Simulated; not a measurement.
# C in [He] 2s2 2p2: an all-electron calculation

Wanted: eigenvalues, radial structure and energy terms of neutral carbon.

Method: scalar-relativistic Kohn-Sham, r2SCAN, spin-polarised, spherical densities, finite nucleus; open shells are filled with parallel spins first. Code: a radial shooting solver on a logarithmic mesh, Libxc functionals.

### 1 The atom as given

```
element            : carbon (Z = 6)
charge             : 0
electrons          : 6
configuration      : [He] 2s2 2p2
nuclear rms radius : 2.4702 fm
```

Outer shells as boxes (Hund's rule):

C
```
[He] core
2s [↑↓]
2p [↑ ][↑ ][  ]
```

### 2 Self-consistent calculation

Input:

```text
Z 6
configuration [He] 2s2 2p2 3s0 3p0
relativity scalar-relativistic
functional r2scan,r2scan
spin polarised
nucleus finite rms 2.4702 fm
c 137.035999084
```

What does the calculation give?

The runs gave:

```
                        quantity                   value
                    total energy       -37.83398 hartree
exchange-correlation share of it                 13.66 %
                            −T/E                  0.9976
          highest occupied level        2p up, -6.382 eV
    most extended occupied level  2p up, <r> = 1.73 bohr
 radius at density 0.001 e/bohr³               3.63 bohr
    maxima of the radial density                       2
         ionisation energy, NIST        11.260 (exp.) eV
```

**Reading.** 2 principal shells are occupied and 2 maxima appear in the radial density. Minus the highest eigenvalue, 6.382 eV, is 57 % of the tabulated ionisation energy (11.260 eV); the potential of a semilocal functional falls off too fast, so its top eigenvalue is too shallow. Open shells are spherical and high-spin; term and fine-structure splittings are not resolved.

**Sources of the measured values.**

From NIST: ionisation energy of C 11.2603 eV.

Cost: the run behind this took 0.11 s of wall time on one thread (processor not recorded).
